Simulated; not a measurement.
Wanted: the native input for a run.

- Task: relaxation of cell and atoms
- Functional: r2SCAN
- Potentials or basis: built-in PAW
- Cutoff: 500 eV (not typed: the program's choice for these potentials)
- k mesh: 9 × 9 × 3
- Occupations: fermi-dirac, width 0.05 eV
- Spin: no spin polarisation
- Target pressure: 10 GPa
- Target pressure (GPa): 10

The system is LuBr.

```
Lu Br
1.0
     3.60687    0.00000    0.00000
    -1.80344    3.12364    0.00000
     0.00000    0.00000    9.87175
Lu Br
2 2
Direct
  0.66667 0.33333 0.83099
  0.33333 0.66667 0.33099
  0.66667 0.33333 0.54401
  0.33333 0.66667 0.04401
```

The cell comes from a database or a generator and needn't be the stable form of this composition.

These files were run (other wordings do the same):

input.yaml

```yaml
crystal:
  lattice:
    - [3.6068742112, 0.0, 0.0]
    - [-1.8034371056, 3.1236446952, 0.0]
    - [0.0, 0.0, 9.871749]
  atoms:
    - { symbol: Lu, position: [0.6666666667, 0.3333333333, 0.83099] }
    - { symbol: Lu, position: [0.3333333333, 0.6666666667, 0.33099] }
    - { symbol: Br, position: [0.6666666667, 0.3333333333, 0.544011] }
    - { symbol: Br, position: [0.3333333333, 0.6666666667, 0.044011] }
hamiltonian:
  xc: r2scan
  pseudopotentials: { kind: paw }
kpoints:
  mp_grid: { grid: [9, 9, 3] }
scf:
  occupations: { method: fermi_dirac, width: 0.05 }
output:
  forces: true
  stress: true
  eigenvalues: true
  write_density: true
  write_potential: true
  elf: true
  volumetric_format: npy
relax:
  f_tol: 0.01
  max_steps: 40
  cell: { stress_tol: 0.05, p_target: 10.0 }
```

Potentials or basis: built-in PAW.

Launch:

```bash
$ dft run input.yaml --threads 2 --pin off --max-ram 5632MiB --backend cpu --events-out ev --progress --plain --runs-dir out
```

Results of the run:

```
Relaxed volume                                         : 23.41 Å³/atom
Relaxed cell                                           : a = 3.389 Å, b = 3.389 Å, c = 9.417 Å, α = 90.00°, β = 90.00°, γ = 120.00°
Space group after relaxing (to 0.05 Å)                 : P6_3mc (No. 186)
Energy change on relaxing (the enthalpy is what falls) : +108.0 meV/atom
Ionic steps                                            : 7
Pressure after relaxing                                : 10.0 GPa
Band gap on the k mesh                                 : none (metal or under the smearing width)
```

Caveat: the volume moved by over 15 %; the plane-wave basis is chosen anew once the cell has moved, so the energies of steps on either side of that aren't comparable; the PAW data sets come from PBE, with cores solved anew for the run's functional, which leaves a small shift of forces and pressure.

Wall time 83 s on 2 threads of Arm Neoverse V2 (shared host), peak memory 0.6 GiB.
